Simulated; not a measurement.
# P vacancy in BP, part 3 of 4

Aim: make a P vacancy in a supercell of 16 atoms of BP, relax it, in the charges +2, +1, 0, and find its formation energy, moment and surroundings.

DFT PBE, scalar-relativistic, plane waves, PAW.

## (8) Charge state +2


Contents of input.yaml:

```yaml
crystal:
  lattice:
    - [0.0, 0.0, -5.3056159633]
    - [3.1997435156, -5.5421183401, 0.0]
    - [-6.3994870311, -1.0e-10, 0.0]
  atoms:
    - { symbol: B, position: [0.5265978173, 0.3333333333, 0.1666666667], spin: 0.25 }
    - { symbol: B, position: [0.5160234746, 0.8338695924, 0.1677391847] }
    - { symbol: B, position: [0.5160234746, 0.3322608153, 0.6661304076] }
    - { symbol: B, position: [0.5160234746, 0.8338695924, 0.6661304076] }
    - { symbol: B, position: [0.9992310499, 0.1580565603, 0.3419434397], spin: 0.25 }
    - { symbol: B, position: [0.9992310499, 0.6838868794, 0.3419434397], spin: 0.25 }
    - { symbol: B, position: [0.9992310499, 0.1580565603, 0.8161131206], spin: 0.25 }
    - { symbol: B, position: [1.0217351672, 0.6666666667, 0.8333333333] }
    - { symbol: P, position: [0.1217924659, 0.8316422359, 0.1632844717] }
    - { symbol: P, position: [0.1217924659, 0.3367155283, 0.6683577641] }
    - { symbol: P, position: [0.1217924659, 0.8316422359, 0.6683577641] }
    - { symbol: P, position: [0.6040813748, 0.1719002292, 0.3280997708] }
    - { symbol: P, position: [0.6040813748, 0.6561995416, 0.3280997708] }
    - { symbol: P, position: [0.6040813748, 0.1719002292, 0.8438004584] }
    - { symbol: P, position: [0.6029028049, 0.6666666667, 0.8333333333] }
  host:
    lattice:
      - [3.1997435155, 0.0, 0.0]
      - [-1.5998717578, 2.77105917, 0.0]
      - [0.0, 0.0, 5.3056159633]
    atoms:
      - { symbol: B, position: [0.6666666667, 0.3333333333, 0.500379115] }
      - { symbol: B, position: [0.3333333333, 0.6666666667, 0.000379115] }
      - { symbol: P, position: [0.6666666667, 0.3333333333, 0.874620885] }
      - { symbol: P, position: [0.3333333333, 0.6666666667, 0.374620885] }
total_charge: 2
basis:
  ecutwfc: 420
  xc_grid: 2
kpoints:
  mp_grid: { grid: [1, 1, 1], shift: [0.0, 0.0, 0.0] }
hamiltonian:
  xc: pbe
scf:
  occupations: { method: gaussian, width: 0.01 }
output:
  forces: true
  stress: false
  eigenvalues: true
  populations: true
  charged_corrections:
    defect_position: [0.12537912, 0.33333333, 0.16666667]
    epsilon: [[9.0331, 0.0, 0.0], [0.0, 9.0331, 0.0], [0.0, 0.0, 9.5572]]
magnetization:
  spin_polarized: true
relax:
  adjacent_minimum: "off"
  f_tol: 0.025
  max_steps: 45
```

Launch:

```console
$ dft run input.yaml --threads 4 --pin off --max-ram 8192MiB --backend cpu --events-out ev --progress --plain --runs-dir out
```

The program printed, cut to the lines that bear on the results:

```text
Warning: RAYON_NUM_THREADS=4 ignored (pool sized by the plan → 4); use --threads N
[...]
Pseudopotentials: kind: paw
Pseudopotential: B, paw, valence charge 3, recommended cutoff 420 eV (normal), B.paw
Pseudopotential: P, paw, valence charge 5, recommended cutoff 420 eV (normal), P.paw
Functional definition: PBE
[...]
Crystal: 15 atoms, lattice volume = 188.173 Å³
[...]
relax step   3: F+E_penalty+E_count = -6550.65927361 eV  Δ(F+E_penalty+E_count) = -8.798e-2 eV  max|allowed force component| = 4.695e-1 eV/Å  Δτ_max = 0.1016 Å  (7 SCF iters, dr2 threshold 9.35e-6 eV, accepted)
[...]
spin=Collinear: Resta preconditioning applied to the charge; magnetization (m = ρ↑ − ρ↓) channel mixes plain (no charge-response kernel on spin).
[...]
SCF iter   3: F=—  HF=-6550.692648 eV  |F-HF|=—  |Δ(HF+E_count)|=   4.94e-3  Δρ=2.37e-4 (↑2.11e-4 ↓2.37e-4)  dr2=2.59e-4  dr2_m=1.69e-5  M=1.000 μB ∫|m|=1.151 μB  β_m=0.69  ethr=4.35e-5  ⟨swp⟩=3.0  Hψ=140  notcnv=0  defer=16
```

## (9) More of the same log: P vacancy (site b), charge +2, atoms relaxed at the host's cell

Output, continued:

```text
SCF iter   4: F=—  HF=-6550.692794 eV  |F-HF|=—  |Δ(HF+E_count)|=   1.46e-4  Δρ=6.44e-5 (↑6.44e-5 ↓6.20e-5)  dr2=2.67e-5  dr2_m=1.88e-6  M=1.000 μB ∫|m|=1.152 μB  β_m=0.81  ethr=4.55e-7  ⟨swp⟩=2.0  Hψ=135  notcnv=0  defer=16
iter 5 did not close the SCF: its close was put off for a magnetic moment that had not settled (scf_convergence_deferred on its scf_iter line)
SCF iter   5: F=-6550.692814 eV  HF=-6550.692813 eV  |F-HF|=3.81e-7  |Δ(HF+E_count)|=   1.96e-5  Δρ=2.06e-5 (↑2.06e-5 ↓1.61e-5)  dr2=4.17e-6  dr2_m=1.21e-7  M=1.000 μB ∫|m|=1.153 μB  β_m=0.90  ethr=3.31e-8  ⟨swp⟩=13.0  Hψ=514  notcnv=0
SCF iter   6: F=-6550.692815 eV  HF=-6550.692815 eV  |F-HF|=3.10e-9  |Δ(HF+E_count)|=   1.63e-6  Δρ=5.57e-6 (↑5.37e-6 ↓5.57e-6)  dr2=3.41e-7  dr2_m=2.70e-9  M=1.000 μB ∫|m|=1.153 μB  ethr=7.31e-9  ⟨swp⟩=3.5  Hψ=305  notcnv=0
SCF 4 converged in 6 iterations: F = -6550.692815 eV  dr2 = 3.41e-7
relax step   4: F+E_penalty+E_count = -6550.69281507 eV  Δ(F+E_penalty+E_count) = -3.354e-2 eV  max|allowed force component| = 2.674e-1 eV/Å  Δτ_max = 0.0483 Å  (6 SCF iters, dr2 threshold 1.89e-5 eV, accepted)
[... 8 lines left out ...]
relax step   5: F+E_penalty+E_count = -6550.70600782 eV  Δ(F+E_penalty+E_count) = -1.319e-2 eV  max|allowed force component| = 6.271e-2 eV/Å  Δτ_max = 0.0473 Å  (5 SCF iters, dr2 threshold 2.32e-5 eV, accepted)
[... 9 lines left out ...]
relax step   6: F+E_penalty+E_count = -6550.70706636 eV  Δ(F+E_penalty+E_count) = -1.059e-3 eV  max|allowed force component| = 4.331e-2 eV/Å  Δτ_max = 0.0124 Å  (6 SCF iters, accepted)
[... 8 lines left out ...]
relax step   7: F+E_penalty+E_count = -6550.70743030 eV  Δ(F+E_penalty+E_count) = -3.639e-4 eV  max|allowed force component| = 1.053e-2 eV/Å  Δτ_max = 0.0102 Å  (5 SCF iters, accepted)
SCF converged after 5 iterations
Magnetization: 1.0000 μB (29.0000 up, 28.0000 down)
Absolute magnetization: 1.1506 μB (∫|ρ↑−ρ↓|, with the PAW one-centre terms)
Spin contamination: 0.0047 ħ² per cell (⟨S²⟩ above its minimum at these occupations)
Per-site moments (μB) at R_I (Å): [(0.1643014070286864, 0.7601446398109982), (0.0043558466477909815, 0.7764454773301348), (0.004355846647790966, 0.7764454773301344), (0.0043558466477909685, 0.7764454773301351), (0.018662263057073972, 0.7728303054236728), (0.018662263057073976, 0.7728303054236728), (0.018662263057073938, 0.7728303054236728), (0.005159122410435223, 0.7767476070117585), (0.010043019734728985, 0.7728303054236728), (0.010043019734728986, 0.7728303054236728), (0.010043019734728985, 0.7728303054236731), (0.006952906001779155, 0.7601446398109986), (0.006952906001779171, 0.7601446398109982), (0.006952906001779151, 0.7601446398109991), (0.0062833898231028145, 0.7764454773301344)]
Free energy (F): -6550.707430 eV
Harris-Foulkes:  -6550.707430 eV  (|F-HF|=4.15e-9)
Internal energy: -6550.707430 eV  (E = F + TS)
E sigma→0 (E₀):  -6550.707430 eV
Fermi energy:    7.561302 eV
--- Per-component energies (eV) ---
  E_band       = 77.856158
  E_kinetic    = 868.031855
  E_local      = -775.671991  (includes V_loc(G=0)·N_el)
  E_nonlocal   = 321.562850
  E_hartree    = 223.629430
  E_xc         = -671.878376
  E_vxc        = -709.956877  (∫ρ·V_xc dr)
  E_paw        = -4613.263501  (= ΣΔE_a)
  E_vpaw       = -73.368423  (= ΣTr[D̂ρ^β])
  E_aug_tail   = -0.000000  (compensation charges beyond the density's cutoff)
  E_ewald      = -1903.117698
  E_smearing   = -0.000000  (= −TS)
  E_closure    = -0.000000  (closes the sum)
  E_deformation_potential = 29.676372  (in the stress; not in F)
  Σ components = -6550.707430   (vs F -6550.707430, Δ=0.00e0)
--- Forces (eV/Å), atoms counted from 1 ---
  atom   1  B      0.00000000     0.00000000    -0.00757250
  atom   2  B     -0.00533091    -0.00307780     0.00021500
  atom   3  B     -0.00000000     0.00615561     0.00021500
  atom   4  B      0.00533091    -0.00307780     0.00021500
  atom   5  B      0.00166730    -0.00096262    -0.00515844
  atom   6  B     -0.00000000     0.00192523    -0.00515844
  atom   7  B     -0.00166730    -0.00096262    -0.00515844
  atom   8  B      0.00000000     0.00000000    -0.00848400
  atom   9  P     -0.00912337    -0.00526738     0.00217779
  atom  10  P     -0.00000000     0.01053476     0.00217779
  atom  11  P      0.00912337    -0.00526738     0.00217779
  atom  12  P      0.00332236    -0.00191817     0.00484162
  atom  13  P     -0.00000000     0.00383633     0.00484162
  atom  14  P     -0.00332236    -0.00191817     0.00484162
  atom  15  P     -0.00000000    -0.00000000     0.00982246
  max |Σ_I F_I| component: 6.12e-6 eV/Å
--- Charged-cell corrections in eV (Makov–Payne, q = +2.000 e, ε = [9.033, 9.033, 9.557]) ---
  F (periodic)     = -6550.707430  (uncorrected; the corrections below are reported, never added to it)
  E_corr1          = +1.551701  (monopole, q²α_M/2ε̄L, of the cell on which ε is isotropic)
  F Makov-Payne    = -6549.155729  (F + E_corr1; no measured alignment; for a localised charge, not one spread in a band: unchecked)
  no potential alignment in this run, which stands beside a crystal: run the host's input off dft write-host-input, and read the two finished runs by dft place-levels (neither reads a slab, a wire or a sheet, whose cell leaves a vacuum)
--- Band table (eV) ---
  k-point 0 ↑: bands = ["-7.3515", "-4.6076", "-4.4731", "-4.4731", "-3.9741", "-2.9679", "-2.9679", "-1.2148", "-0.5036", "-0.3207", "-0.3207", "0.1034", "1.4702", "1.4702", "2.2541", "2.2541", "3.1595", "3.7599", "3.7599", "3.8481", "4.9793", "4.9793", "5.2823", "5.2823", "5.6619", "5.8674", "6.7381", "6.7381", "7.2172", "9.4309", "9.7623", "9.7623", "9.9004", "10.4988", "10.4988", "11.0782", "11.7967", "12.2166", "12.2166", "12.7159", "12.7159", "13.4097", "13.8026", "13.8026"]
[... 1 line left out ...]
--- Relaxed structure (7 steps of the walk, 7 accepted, 0 SCFs on fresh bases) ---
  F+E_penalty+E_count = -6550.70743030 eV   max|allowed force component| = 1.053e-2 eV/Å
  atoms:
    - { symbol: B, position: [0.5795887504402986, 0.3333333333333334, 0.16666666666666669] }
    - { symbol: B, position: [0.5176243091158013, 0.8333745235178939, 0.1667490470357874] }
    - { symbol: B, position: [0.5176243091158013, 0.33325095296421275, 0.6666254764821063] }
    - { symbol: B, position: [0.5176243091158013, 0.8333745235178938, 0.6666254764821063] }
    - { symbol: B, position: [0.9870593167035061, 0.13974640939363603, 0.36025359060636397] }
    - { symbol: B, position: [0.9870593167035061, 0.7205071812127282, 0.360253590606364] }
    - { symbol: B, position: [0.9870593167035061, 0.13974640939363595, 0.7794928187872718] }
    - { symbol: B, position: [1.015073075651549, 0.6666666666666666, 0.8333333333333334] }
    - { symbol: P, position: [0.11594686248418479, 0.8295435177657443, 0.1590870355314884] }
    - { symbol: P, position: [0.11594686248418479, 0.3409129644685116, 0.6704564822342558] }
    - { symbol: P, position: [0.11594686248418479, 0.8295435177657441, 0.6704564822342558] }
    - { symbol: P, position: [0.6109553469419114, 0.16776081960756864, 0.3322391803924313] }
    - { symbol: P, position: [0.6109553469419114, 0.6644783607848627, 0.33223918039243133] }
    - { symbol: P, position: [0.6109553469419114, 0.16776081960756864, 0.8355216392151371] }
    - { symbol: P, position: [0.5852015531719413, 0.6666666666666666, 0.8333333333333334] }
--- Löwdin populations: 15 sites ---
  site symbol       q [e]    m [muB]
     0      B      3.4677     0.5092
     1      B      3.5721     0.0127
     2      B      3.5721     0.0127
     3      B      3.5721     0.0127
     4      B      3.3573     0.0762
     5      B      3.3573     0.0762
     6      B      3.3573     0.0762
     7      B      3.6001     0.0224
     8      P      4.0762     0.0286
     9      P      4.0762     0.0286
    10      P      4.0762     0.0286
    11      P      4.0765     0.0199
    12      P      4.0765     0.0199
    13      P      4.0765     0.0199
    14      P      4.0512     0.0205
  spilling = 0.011133 (of n_electrons = 57.000000)
```

Run time: 9.3 s. Hardware: 4 threads of AMD EPYC 7R43 (Zen 3), shared host; peak memory 0.42 GiB.

The steps of the relaxation:

| step | energy from step 1 (eV/cell) | largest force component (eV/Å) |
| --- | --- | --- |
| 1 | 0.0000 | 1.3216 |
| 2 | -0.2213 | 0.3868 |
| 3 | -0.3092 | 0.4695 |
| 4 | -0.3428 | 0.2674 |
| 5 | -0.3560 | 0.0627 |
| 6 | -0.3570 | 0.0433 |
| 7 | -0.3574 | 0.0105 |

Step 1 is the start.

Largest move: B1, 0.28 Å.

Total moment 1.00 μB. The largest moments inside atomic spheres (μB): B1 (0.16).

(Part 3 of 4 ends here.)
